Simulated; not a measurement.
# C on GaP (110), part 2 of 3

Aim: for GaP, cut and relax a (110) slab, then find where and how strongly C adsorbs.

DFT r2SCAN, scalar-relativistic, plane waves, PAW. Earlier steps stand in the parts before.

**4. Start: C, top (P)**

With the adsorbate the run is spin-polarised.

input.yaml

```yaml
crystal:
  lattice:
    - [3.8540855109, 0.0, 0.0]
    - [0.0, 5.4505, 0.0]
    - [0.0, 0.0, 24.7811282663]
  atoms:
    - { symbol: Ga, position: [0.5, 0.5, 0.343002946] }
    - { symbol: P, position: [0.0, 0.25, 0.343002946] }
    - { symbol: Ga, position: [0.0, 0.0, 0.4207654568] }
    - { symbol: P, position: [0.5, 0.75, 0.4207654568] }
    - { symbol: Ga, position: [0.5, 0.4997288005, 0.5020044893] }
    - { symbol: P, position: [0.0, 0.2535052801, 0.4992268176] }
    - { symbol: Ga, position: [0.0, -0.0645043098, 0.5606183908] }
    - { symbol: P, position: [0.5, 0.7255012905, 0.5837107019] }
    - { symbol: C, position: [0.5, 0.7255012905, 0.6579607514], spin: 2.0 }
basis:
  ecutwfc: 500
kpoints:
  mp_grid: { grid: [7, 5, 1] }
hamiltonian:
  xc: r2scan
scf:
  occupations: { method: gaussian, width: 0.05 }
output:
  forces: true
  eigenvalues: true
  populations: true
  write_density: true
  write_potential: true
  elf: true
  volumetric_format: npy
magnetization:
  spin_polarized: true
relax:
  adjacent_minimum: "off"
  f_tol: 0.03
  max_steps: 70
  constraints: [{ sites: [0, 1, 2, 3] }]
efield:
  axis: 3
  dipole_correction: true
  ramp_width: 0.04
```

The run is started by

```console
$ dft run input.yaml --threads 2 --pin off --max-ram 5120MiB --backend cpu --events-out ev --progress --plain --runs-dir out
```

Output:

```text
Warning: RAYON_NUM_THREADS=2 ignored (pool sized by the plan → 2); use --threads N
[... 4 set-up lines as earlier in the session ...]
Pseudopotential: C, paw, valence charge 4, recommended cutoff 500 eV (meta_gga), C.paw
[... 6 set-up lines as earlier in the session ...]
Crystal: 9 atoms, lattice volume = 520.570 Å³
Basis set: ecut = 500 eV, 13123 PW (Γ), exchange–correlation on 120×160×768 points (64 copies of the dense FFT grid, shifted against one another)
Bands: 48, of which v1, the nominal top of the filled ones, is band 38 counted from 1 (37 counted from 0)
[... 1 set-up line as earlier in the session ...]
k-points: 12 of 35 (time reversal used)
[... 2 set-up lines as earlier in the session ...]
Non-local potential: C, projectors of the file, l = 0: 2, l = 1: 2, l = 2: 1
[... 3 set-up lines as earlier in the session ...]
PAW frozen core: C, regenerated for the run's functional (the file was generated under x = pbe(κ = 0.804, μ = 0.2195149727645171), c = pbe(β = 0.06672455060314922))
[... 2 set-up lines as earlier in the session ...]
PAW one-centre angular grid: C, 302 points (default); XC on 239 of its mesh's 2573 points in the sphere
Initial density: superposition of atomic densities (neutral atoms: chi_scale 0, normalization atom)
Starting moments: Σ|m| = 2 μB on 1 of 9 sites
[... 2 set-up lines as earlier in the session ...]
SCF iter   1: F=—  HF=-18445.820476 eV  |F-HF|=—  |Δ(HF+E_count)|=         —  Δρ=1.61e-2 (↑1.56e-2 ↓1.61e-2)  dr2=9.01e0  dr2_τ=8.38e-2  dr2_m=1.20e-1  M=2.000 μB ∫|m|=2.183 μB  β_m=0.30  ethr=3.10e-3  p=0.000 e·Å  D=4.46e-7 V/Å  ΔV_dip=-0.00 eV  dr2_dipole=9.36e-1  V_vac-E_F(+/−)=6.18/6.18 eV  ⟨swp⟩=8.5  Hψ=5519  notcnv=0  defer=2
efield: sawtooth ramp at fractional position 0.9805 (placed from the atoms, in the widest stretch of the axis that holds none; the zero of the levels goes with the place), width 0.0400; the density the first Hamiltonian is built on has a dipole p = 0.000 e·Å; the dipole correction subtracts the counter field D = 4.46e-7 V/Å, which shifts the + side's vacuum level by -0.00 eV against the − side's; the planar-averaged density in the ramp window peaks in size at 6.6e-7 e/Å³
preconditioner: auto → Resta (q_TF=auto, 1.980 Å⁻¹)  ε∞=2.1  [insulator: Δε(μ)=0.299 eV  Ē_g=13.487 eV  σ=0.050 eV  W_gap=1.00  n_scr=58 (ndim 8)  ℏωp=14.2 eV  f_vac=0.584  D(μ)=0.00/eV (n_scr^D=0)  ε∞_Penn≈2.1  vacuum switching on, ρ_ref=1.3e-2 e/Å³]
spin=Collinear: Resta preconditioning applied to the charge; magnetization (m = ρ↑ − ρ↓) channel mixes plain (no charge-response kernel on spin).
SCF iter   2: F=—  HF=-18445.795862 eV  |F-HF|=—  |Δ(HF+E_count)|=   2.46e-2  Δρ=2.26e-2 (↑2.26e-2 ↓9.71e-3)  dr2=4.30e1  dr2_τ=2.00e-1  dr2_m=4.69e-1  M=0.998 μB ∫|m|=1.244 μB  β_m=0.30  ethr=3.10e-3  p=-0.409 e·Å  D=-1.42e-1 V/Å  ΔV_dip=3.52 eV  dr2_dipole=1.96e1  V_vac-E_F(+/−)=7.93/4.40 eV  ⟨swp⟩=3.8  Hψ=2027  notcnv=0  defer=89  κ⁻¹=1.0e0(r=1)
preconditioner: auto → LDOS  [metal: Δε(μ)=0.027 eV  Ē_g=13.930 eV  σ=0.050 eV  W_gap=0.29  n_scr=58 (ndim 8)  ℏωp=14.2 eV  f_vac=0.587  D(μ)=6.62/eV (n_scr^D=24)]
spin=Collinear: LDOS preconditioning applied to the charge; magnetization (m = ρ↑ − ρ↓) channel mixes plain (no charge-response kernel on spin).
SCF iter   3: F=—  HF=-18445.123522 eV  |F-HF|=—  |Δ(HF+E_count)|=   6.72e-1  Δρ=1.11e-2 (↑1.11e-2 ↓1.06e-2)  dr2=4.11e0  dr2_τ=1.25e-1  dr2_m=7.18e-2  M=1.896 μB ∫|m|=2.063 μB  β_m=1.00  ethr=3.10e-3  p=-0.077 e·Å  D=-2.67e-2 V/Å  ΔV_dip=0.66 eV  dr2_dipole=5.79e-1  V_vac-E_F(+/−)=6.31/5.65 eV  ⟨swp⟩=3.0  Hψ=1887  notcnv=0  defer=81  κ⁻¹=2.5e-3(r=2)
SCF iter   4: F=—  HF=-18444.662392 eV  |F-HF|=—  |Δ(HF+E_count)|=   4.61e-1  Δρ=3.58e-3 (↑3.58e-3 ↓2.71e-3)  dr2=1.94e-1  dr2_τ=1.38e-2  dr2_m=1.23e-2  M=1.813 μB ∫|m|=1.975 μB  β_m=0.30  ethr=3.10e-3  p=-0.240 e·Å  D=-8.35e-2 V/Å  ΔV_dip=2.07 eV  dr2_dipole=1.42e-3  V_vac-E_F(+/−)=6.70/4.63 eV  ⟨swp⟩=3.1  Hψ=2020  notcnv=0  defer=93  κ⁻¹=2.5e-4(r=3)
SCF iter   5: F=—  HF=-18444.695568 eV  |F-HF|=—  |Δ(HF+E_count)|=   3.32e-2  Δρ=1.87e-3 (↑1.87e-3 ↓1.83e-3)  dr2=5.43e-2  dr2_τ=4.78e-4  dr2_m=5.28e-3  M=1.843 μB ∫|m|=2.009 μB  β_m=1.00  ethr=2.55e-4  p=-0.240 e·Å  D=-8.35e-2 V/Å  ΔV_dip=2.07 eV  dr2_dipole=5.93e-3  V_vac-E_F(+/−)=6.55/4.48 eV  ⟨swp⟩=3.2  Hψ=1733  notcnv=0  defer=93  κ⁻¹=5.2e-5(r=4)
SCF iter   6: F=—  HF=-18444.726075 eV  |F-HF|=—  |Δ(HF+E_count)|=   3.05e-2  Δρ=8.09e-4 (↑8.09e-4 ↓6.88e-4)  dr2=9.28e-3  dr2_τ=1.13e-4  dr2_m=1.34e-3  M=1.876 μB ∫|m|=2.042 μB  β_m=0.30  ethr=7.14e-5  p=-0.251 e·Å  D=-8.74e-2 V/Å  ΔV_dip=2.17 eV  dr2_dipole=3.02e-4  V_vac-E_F(+/−)=6.54/4.38 eV  ⟨swp⟩=2.1  Hψ=1734  notcnv=0  defer=93  κ⁻¹=1.2e-5(r=5)
SCF iter   7: F=—  HF=-18444.731615 eV  |F-HF|=—  |Δ(HF+E_count)|=   5.54e-3  Δρ=5.33e-4 (↑4.10e-4 ↓5.33e-4)  dr2=4.36e-3  dr2_τ=3.03e-5  dr2_m=7.75e-4  M=1.882 μB ∫|m|=2.050 μB  β_m=1.00  ethr=1.22e-5  p=-0.245 e·Å  D=-8.50e-2 V/Å  ΔV_dip=2.11 eV  dr2_dipole=1.26e-3  V_vac-E_F(+/−)=6.48/4.38 eV  ⟨swp⟩=2.0  Hψ=1618  notcnv=0  defer=93  κ⁻¹=2.9e-6(r=6)
SCF iter   8: F=—  HF=-18444.735883 eV  |F-HF|=—  |Δ(HF+E_count)|=   4.27e-3  Δρ=2.88e-4 (↑2.88e-4 ↓2.52e-4)  dr2=3.83e-4  dr2_τ=2.83e-5  dr2_m=3.01e-4  M=1.896 μB ∫|m|=2.066 μB  β_m=0.30  ethr=5.74e-6  p=-0.247 e·Å  D=-8.57e-2 V/Å  ΔV_dip=2.12 eV  dr2_dipole=6.38e-5  V_vac-E_F(+/−)=6.51/4.38 eV  ⟨swp⟩=2.7  Hψ=1650  notcnv=0  defer=92  κ⁻¹=4.3e-7(r=7)
SCF iter   9: F=—  HF=-18444.736593 eV  |F-HF|=—  |Δ(HF+E_count)|=   7.10e-4  Δρ=2.16e-4 (↑2.06e-4 ↓2.16e-4)  dr2=5.97e-5  dr2_τ=2.10e-6  dr2_m=2.02e-4  M=1.898 μB ∫|m|=2.068 μB  β_m=1.20  ethr=5.03e-7  p=-0.245 e·Å  D=-8.50e-2 V/Å  ΔV_dip=2.11 eV  dr2_dipole=1.14e-5  V_vac-E_F(+/−)=6.50/4.39 eV  ⟨swp⟩=2.3  Hψ=1677  notcnv=0  defer=92
Mixer restart at iter 9: flushing history
spin-set hold released at iteration 9 (site moments contracting): the magnetisation degrees of freedom join the quasi-Newton model from the next iteration; the mixer history was flushed
SCF iter  10: F=—  HF=-18444.737770 eV  |F-HF|=—  |Δ(HF+E_count)|=   1.18e-3  Δρ=1.50e-4 (↑1.50e-4 ↓1.18e-4)  dr2=9.89e-4  dr2_τ=3.80e-6  dr2_m=6.63e-5  M=1.912 μB ∫|m|=2.084 μB  β_m=1.20  ethr=2.96e-8  p=-0.244 e·Å  D=-8.49e-2 V/Å  ΔV_dip=2.10 eV  dr2_dipole=4.79e-4  V_vac-E_F(+/−)=6.51/4.40 eV  ⟨swp⟩=27.0  Hψ=17564  notcnv=0  κ⁻¹=1.0e0(r=1)
SCF iter  11: F=—  HF=-18444.737746 eV  |F-HF|=—  |Δ(HF+E_count)|=   2.38e-5  Δρ=1.52e-4 (↑1.52e-4 ↓1.21e-4)  dr2=9.54e-4  dr2_τ=3.99e-6  dr2_m=6.96e-5  M=1.911 μB ∫|m|=2.083 μB  β_m=1.20  ethr=7.86e-8  p=-0.244 e·Å  D=-8.49e-2 V/Å  ΔV_dip=2.10 eV  dr2_dipole=4.62e-4  V_vac-E_F(+/−)=6.51/4.40 eV  ⟨swp⟩=1.0  Hψ=1126  notcnv=0  κ⁻¹=2.2e-5(r=2)
SCF iter  12: F=—  HF=-18444.737808 eV  |F-HF|=—  |Δ(HF+E_count)|=   6.20e-5  Δρ=1.24e-4 (↑1.24e-4 ↓1.03e-4)  dr2=3.11e-4  dr2_τ=2.51e-6  dr2_m=5.29e-5  M=1.911 μB ∫|m|=2.084 μB  β_m=1.20  ethr=7.86e-8  p=-0.243 e·Å  D=-8.44e-2 V/Å  ΔV_dip=2.09 eV  dr2_dipole=1.50e-4  V_vac-E_F(+/−)=6.50/4.41 eV  ⟨swp⟩=2.0  Hψ=1516  notcnv=0  κ⁻¹=1.3e-5(r=3)
SCF iter  13: F=—  HF=-18444.738094 eV  |F-HF|=—  |Δ(HF+E_count)|=   2.86e-4  Δρ=4.66e-5 (↑4.66e-5 ↓3.75e-5)  dr2=3.63e-5  dr2_τ=3.18e-7  dr2_m=5.81e-6  M=1.914 μB ∫|m|=2.091 μB  β_m=1.20  ethr=7.86e-8  p=-0.241 e·Å  D=-8.36e-2 V/Å  ΔV_dip=2.07 eV  dr2_dipole=8.22e-6  V_vac-E_F(+/−)=6.50/4.43 eV  ⟨swp⟩=3.0  Hψ=2264  notcnv=0  κ⁻¹=1.1e-5(r=4)
SCF iter  14: F=—  HF=-18444.738138 eV  |F-HF|=—  |Δ(HF+E_count)|=   4.43e-5  Δρ=2.72e-5 (↑2.72e-5 ↓1.61e-5)  dr2=3.74e-5  dr2_τ=6.65e-8  dr2_m=9.00e-7  M=1.915 μB ∫|m|=2.090 μB  β_m=1.20  ethr=2.96e-8  p=-0.241 e·Å  D=-8.36e-2 V/Å  ΔV_dip=2.07 eV  dr2_dipole=1.47e-5  V_vac-E_F(+/−)=6.50/4.43 eV  ⟨swp⟩=19.2  Hψ=13589  notcnv=0  κ⁻¹=1.0e-5(r=5)
SCF iter  15: F=-18444.738140 eV  HF=-18444.738147 eV  |F-HF|=6.71e-6  |Δ(HF+E_count)|=   8.79e-6  Δρ=1.56e-5 (↑1.56e-5 ↓8.03e-6)  dr2=9.10e-6  dr2_τ=1.83e-8  dr2_m=3.24e-7  M=1.914 μB ∫|m|=2.089 μB  ethr=2.96e-8  p=-0.240 e·Å  D=-8.35e-2 V/Å  ΔV_dip=2.07 eV  dr2_dipole=3.30e-6  V_vac-E_F(+/−)=6.50/4.43 eV  ⟨swp⟩=14.6  Hψ=11016  notcnv=0
SCF 1 converged in 15 iterations: F = -18444.738140 eV  dr2 = 9.10e-6
relax step   1: F+E_penalty+E_count = -18444.73814008 eV  Δ(F+E_penalty+E_count) = +0.000e0 eV  max|allowed force component| = 1.031e0 eV/Å  Δτ_max = 0.0000 Å  (15 SCF iters, dr2 threshold 2.25e-5 eV, accepted)
[... from here on, the SCF cycles and remarks between the steps are left out, and one step in 5 is shown ...]
relax step   2: F+E_penalty+E_count = -18444.85045626 eV  Δ(F+E_penalty+E_count) = -1.123e-1 eV  max|allowed force component| = 1.003e0 eV/Å  Δτ_max = 0.1902 Å  (11 SCF iters, dr2 threshold 6.65e-5 eV, accepted)
relax step   5: F+E_penalty+E_count = -18445.09487310 eV  Δ(F+E_penalty+E_count) = -7.053e-2 eV  max|allowed force component| = 4.045e-1 eV/Å  Δτ_max = 0.1953 Å  (10 SCF iters, dr2 threshold 3.38e-5 eV, accepted)
relax step  10: F+E_penalty+E_count = -18445.54594604 eV  Δ(F+E_penalty+E_count) = -1.031e-1 eV  max|allowed force component| = 3.957e-1 eV/Å  Δτ_max = 0.1958 Å  (8 SCF iters, dr2 threshold 8.11e-5 eV, accepted)
relax step  15: F+E_penalty+E_count = -18446.60148648 eV  Δ(F+E_penalty+E_count) = -1.461e-1 eV  max|allowed force component| = 5.214e-1 eV/Å  Δτ_max = 0.1950 Å  (18 SCF iters, dr2 threshold 1.00e-4 eV, accepted)
relax step  20: F+E_penalty+E_count = -18446.73099112 eV  Δ(F+E_penalty+E_count) = -3.101e-3 eV  max|allowed force component| = 1.257e-1 eV/Å  Δτ_max = 0.0886 Å  (9 SCF iters, dr2 threshold 8.02e-6 eV, accepted)
relax step  25: F+E_penalty+E_count = -18446.86604779 eV  Δ(F+E_penalty+E_count) = -6.212e-2 eV  max|allowed force component| = 2.150e-1 eV/Å  Δτ_max = 0.1900 Å  (14 SCF iters, dr2 threshold 3.88e-5 eV, accepted)
relax step  30: F+E_penalty+E_count = -18447.03079666 eV  Δ(F+E_penalty+E_count) = -1.254e-2 eV  max|allowed force component| = 1.286e-1 eV/Å  Δτ_max = 0.1132 Å  (15 SCF iters, dr2 threshold 5.19e-6 eV, accepted)
relax step  35: F+E_penalty+E_count = -18447.03282109 eV  Δ(F+E_penalty+E_count) = -3.910e-4 eV  max|allowed force component| = 1.413e-2 eV/Å  Δτ_max = 0.0051 Å  (12 SCF iters, accepted)
[... 2 lines left out ...]
efield: sawtooth ramp at fractional position 0.9805 (kept from the solve that this one continues, or follows in the run), width 0.0400; the density the first Hamiltonian is built on has a dipole p = 0.025 e·Å; the dipole correction subtracts the counter field D = 8.79e-3 V/Å, which shifts the + side's vacuum level by -0.22 eV against the − side's; the planar-averaged density in the ramp window peaks in size at 2.1e-6 e/Å³
[... 1 line left out ...]
spin=Collinear: Resta preconditioning applied to the charge; magnetization (m = ρ↑ − ρ↓) channel mixes plain (no charge-response kernel on spin).
[... 1 line left out ...]
the starting moments were not kept: the SCF closed with an absolute magnetisation of 2.5e-5 μB, where they sum to 2 μB in size (1 site). That is at most 0.1 of that sum. Measured as dr2_m measures the in/out step, that magnetisation stands 7.1e-11 eV from none, at or under the dr2_threshold of 1.0e-7 eV: it is no larger than a step whose dr2_m would equal this threshold.
SCF 36 converged in 2 iterations: F = -18447.032821 eV  dr2 = 1.02e-11
WARN: The output density's exchange-correlation potential varies sharply where the density is thin. Do not read a vacuum level from v_tot or v_xc, or from such a field of the output density. On a cell that repeats whose density bears no net charge and no dipole along the vacuum's axis use v_es (v_loc + v_h of the components); under efield.dipole_correction with no amplitude use v_es + v_field, which holds any external_charges[].barrier, or the levels of the report's work_function block, which leave it out; under a non-zero efield.amplitude the vacuum is tilted and has no level; on a cell that repeats and bears such a dipole with no correction it is tilted too, and efield.dipole_correction with no amplitude gives each side of its ramp a level where efield: is served; in a cell that repeats whose density bears a net charge (total_charge, or a fill off its count) it is curved and has none; of a slab under crystal.periodic whose density bears no net charge use v_es, which has a level on each side, short of where the two are joined; of another it falls or rises all the way out and has none; of a slab beside external_charges read slab_vacuum_level instead, which it has where they leave it neutral. The grid or the basis barely resolves most such structure, and the values can differ between equally converged runs; as a rule a tighter scf.convergence.dr2_threshold does not remove it. Where the density itself ripples (under the LDA too) a higher basis.ecutwfc lessens it. The files hold the spikes' plane waves up to the density's cutoff. Files: v_tot_of_output_density and the like, and their columns of v_z.tsv (output.write_potential); v_xc_of_output_density and the like, and their columns of v_comp_z.tsv (output.write_potential_components). Measured: with its Gaussian average of σ = 0.25 Å subtracted twice, the exchange-correlation potential is over 0.1 eV at 4065 of the grid points where the equally averaged density (valence and model cores) is under 1e-3 e/Å³, and 1.89 eV at the most among them, at an averaged density of 6.7e-4 e/Å³. The input density's (outcome.potential() and, of a run that writes arrays, v_tot and v_xc) is over 0.1 eV, so measured, at 3788 points of its own thin density, 1.89 eV at the most. See output.write_potential in the manual, Limitations
SCF converged after 2 iterations
Stability not checked: this state was not tested for a lower state beside it, because the mixer in use, unlike msr1, does not test its closes by its own steps (another_mixer; see scf.mixing.algorithm and scf.lower_state_search)
Magnetization: 0.0000 μB (38.0000 up, 38.0000 down)
Absolute magnetization: 0.0000 μB (∫|ρ↑−ρ↓|, with the PAW one-centre terms)
Spin contamination: 0.0000 ħ² per cell (⟨S²⟩ above its minimum at these occupations)
Per-site moments (μB) at R_I (Å): [(1.49352806583875e-7, 0.9735559889796941), (-3.109133689322612e-7, 0.9735559889796938), (7.070974701525801e-8, 0.9735559889796938), (-3.109862919888703e-7, 0.9735559889796941), (-1.742527866976779e-7, 0.8371705329822436), (-6.951421710694304e-7, 0.9867749751165816), (4.808039671200189e-7, 0.9658212424772463), (-1.2776445911298179e-6, 0.671617433417107), (3.495889362195218e-6, 0.671617433417107)]
Free energy (F): -18447.032821 eV
Harris-Foulkes:  -18447.032821 eV  (|F-HF|=1.16e-10)
Internal energy: -18447.032821 eV  (E = F + TS)
E sigma→0 (E₀):  -18447.032821 eV
Fermi energy:    -0.654527 eV
Dipole field:    D = 0.008792 V/Å  (p = 0.025293 e·Å, saw-weighted, corrected)
Work function:   Φ+ = 4.4399 eV   Φ− = 4.6577 eV
Levels:          The Fermi level and band energies are counted from a zero that moves with the ramp; work functions are not
--- Per-component energies (eV) ---
  E_band       = -865.550187
  E_kinetic    = 818.070210
  E_local      = -56251.937195  (includes V_loc(G=0)·N_el)
  E_nonlocal   = 1864.068518
  E_hartree    = 27478.934154
  E_xc         = -524.642884
  E_vxc        = -556.386511  (∫ρ·V_xc dr)
  E_paw        = -10412.690547  (= ΣΔE_a)
  E_vpaw       = -1726.192477  (= ΣTr[D̂ρ^β])
  E_aug_tail   = -0.000163  (compensation charges beyond the density's cutoff)
  E_vtau       = 28.423545  (kinetic-family band-sum trace: ∫τ·v_τ [+ j·A + Jᵃ·Aᵃ] dr)
  E_efield     = 0.000111  (sawtooth field / dipole correction)
  E_vefield    = 0.535646  (∫n·V_field dr)
  E_ewald      = 18584.165397
  E_core_change = -3.000422  (= ΣΔE_core)
  E_smearing   = -0.000000  (= −TS)
  E_closure    = 0.000000  (closes the sum)
  Σ components = -18447.032821   (vs F -18447.032821, Δ=0.00e0)
--- Forces (eV/Å), atoms counted from 1 ---
  atom   1  Ga     0.00000000    -1.31807870     1.56559041
  atom   2  P      0.00000000     0.44622323    -1.27708200
  atom   3  Ga     0.00000000     0.29259703     0.37003811
  atom   4  P      0.00000000     0.57494285    -0.64913191
  atom   5  Ga     0.00000000     0.00099273     0.00863811
  atom   6  P      0.00000000     0.00208825    -0.01413244
  atom   7  Ga     0.00000000    -0.00290375    -0.00721864
  atom   8  P      0.00000000     0.00685811    -0.00296266
  atom   9  C      0.00000000    -0.00273867     0.00624355
  max |Σ_I F_I| component: 1.89e-5 eV/Å
--- Band table (eV; the first three rows and the last of 24) ---
[... 4 lines left out ...]
--- Relaxed structure (35 steps of the walk, 33 accepted, 0 SCFs on fresh bases) ---
  F+E_penalty+E_count = -18447.03282109 eV   max|allowed force component| = 1.413e-2 eV/Å
  atoms:
    - { symbol: Ga, position: [0.5, 0.49999999999999994, 0.343002946] }
    - { symbol: P, position: [0.0, 0.24999999999999997, 0.343002946] }
    - { symbol: Ga, position: [0.0, 0.0, 0.42076545679999994] }
    - { symbol: P, position: [0.5, 0.75, 0.42076545679999994] }
    - { symbol: Ga, position: [0.5, 0.4803381193239155, 0.4955648648494412] }
    - { symbol: P, position: [0.0, 0.22326481053531322, 0.5041951679555269] }
    - { symbol: Ga, position: [0.0, 0.5063386011120949, 0.597103288333731] }
    - { symbol: P, position: [0.5, 0.9899428499794098, 0.5709618383693977] }
    - { symbol: C, position: [0.5, 0.6935961251357996, 0.5626994523096105] }
--- Löwdin populations: 9 sites ---
  site symbol       q [e]    m [muB]
     0     Ga     12.7224     0.0000
     1      P      5.2024    -0.0000
     2     Ga     12.9288     0.0000
     3      P      5.0043    -0.0000
     4     Ga     12.7722    -0.0000
     5      P      5.1010    -0.0000
     6     Ga     12.7512     0.0000
     7      P      4.4910    -0.0000
     8      C      4.6893     0.0000
  spilling = 0.004438 (of n_electrons = 76.000000)
```

It took 32 min on 2 threads of AMD EPYC 9R45 (Zen 5), shared host; peak memory 2.2 GiB.

Relaxation path:

| step | energy from step 1 (eV/cell) | largest force component (eV/Å) |
| --- | --- | --- |
| 1 | 0.0000 | 1.0312 |
| 2 | -0.1123 | 1.0031 |
| 3 | -0.1955 | 0.8438 |
| 4 | -0.2862 | 0.3939 |
| 5 | -0.3567 | 0.4045 |
| 6 | -0.4361 | 0.3721 |
| 7 | -0.5131 | 0.6327 |
| 8 | -0.6105 | 0.3663 |
| 9 | -0.7047 | 0.4919 |
| 10 | -0.8078 | 0.3957 |
| 11 | -0.9615 | 0.8929 |
| 12 | -1.2007 | 1.0144 |
| 13 | -1.5009 | 0.7511 |
| 14 | -1.7173 | 0.7899 |
| 15 | -1.8633 | 0.5214 |
| 16 | -1.9502 | 0.2797 |
| 17 | -1.9839 | 0.0954 |
| 18 | -1.9877 | 0.0902 |
| 19 | -1.9897 | 0.0947 |
| 20 | -1.9929 | 0.1257 |
| 21 | -1.9969 | 0.0957 |
| 22 | -2.0077 | 0.1380 |
| 23 | -2.0257 | 0.1224 |
| 24 | -2.0658 | 0.2220 |
| 25 | -2.1279 | 0.2150 |
| 26 | -2.1842 | 0.5733 |
| 27 | -2.2315 | 0.9083 |
| 28 | -2.2744 | 0.2310 |
| 29 | -2.2801 | 0.2833 |
| 30 | -2.2927 | 0.1286 |
| 31 | -2.2943 | 0.0647 |
| 32 | -2.2943 | 0.0735 |
| 33 | -2.2943 | 0.0647 |
| 34 | -2.2943 | 0.0735 |
| 35 | -2.2947 | 0.0141 |

Step 1 is the start. Steps 32, 34 were tried and not accepted.

From the log: gap on the mesh 0.51 eV (a mesh can miss band crossings, so it may be none); dipole along +c 0.025 e·Å per cell.

Plane-averaged electrostatic potential energy of an electron across the slab, counted from the valence-band top:

(z (Å), V (eV)): (2.58, 4.91), (2.84, 4.91), (3.36, 4.91), (3.61, 4.91), (4.13, 4.91), (4.39, 4.91), (4.90, 4.91), (5.16, 4.91), (5.42, 4.91), (5.94, 4.88), (6.20, 4.85), (6.71, 4.65), (6.97, 4.37), (7.49, 2.70), (7.74, 0.41), (8.00, -2.92), (8.52, -6.58), (8.78, -5.56), (9.29, -0.43), (9.55, 0.00), (10.07, -4.96), (10.33, -6.64), (10.58, -6.47), (11.10, -1.64), (11.36, 0.02), (11.87, -2.83), (12.13, -5.38), (12.65, -6.18), (12.91, -3.92), (13.16, -1.34), (13.68, -4.78), (13.94, -7.99), (14.46, -6.95), (14.71, -4.13), (15.23, -0.04), (15.49, 1.60), (15.75, 3.09), (16.26, 4.29), (16.52, 4.49), (17.04, 4.65), (17.30, 4.67), (17.81, 4.69), (18.07, 4.69), (18.33, 4.70), (18.84, 4.70), (19.10, 4.70), (19.62, 4.70), (19.88, 4.70), (20.39, 4.70), (20.65, 4.70)

Site by site:

```
atom  Löwdin electrons
 Ga1             12.72
  P2              5.20
 Ga3             12.93
  P4              5.00
 Ga5             12.77
  P6              5.10
 Ga7             12.75
  P8              4.49
  C9              4.69
```

The Löwdin counts miss 0.34 of the 76 electrons, which the atomic orbitals do not span, so they are no charges.

Density in a lattice plane of the grid's cell (edges 5.45 and 24.78 Å, at 0.500 of the third edge), which holds Ga and P and C.

Ten even steps from '0' (-0.01 e/Å³) to '9' (40.38 e/Å³):
```
000000
000000
000000
000000
000000
000000
000000
000000
000000
000900
000000
000000
000900
000000
000000
000000
000000
000000
000000
000000
```
Columns run along the first of these edges and rows up along the second, over one cell in 6 and 20 even steps from the bottom left corner. Atoms in the plane (fractional): Ga at (0.50, 0.34), P at (0.75, 0.42), Ga at (0.48, 0.50), P at (0.99, 0.57), C at (0.69, 0.56).

ELF in the same plane.

Ten even steps from '0' (0.00) to '9' (0.93):
```
000000
000000
000000
000000
000000
000000
510000
990277
370659
002120
302497
400485
002233
002220
000000
000000
000000
000000
000000
000000
```
Columns run along the first of these edges and rows up along the second, over one cell in 6 and 20 even steps from the bottom left corner. Atoms in the plane (fractional): Ga at (0.50, 0.34), P at (0.75, 0.42), Ga at (0.48, 0.50), P at (0.99, 0.57), C at (0.69, 0.56).

Both are smooth fields of the valence electrons: close to the nuclei they are not physical.

Maxima of ELF outside the ion cores: 0.97 beside P, off the lines to its neighbours, 0.9 Å from P; 0.91 on the P–Ga line, 0.9 Å from P; 0.90 outside the outer layer, 1.8 Å from Ga.

[end of part 2 of 3]
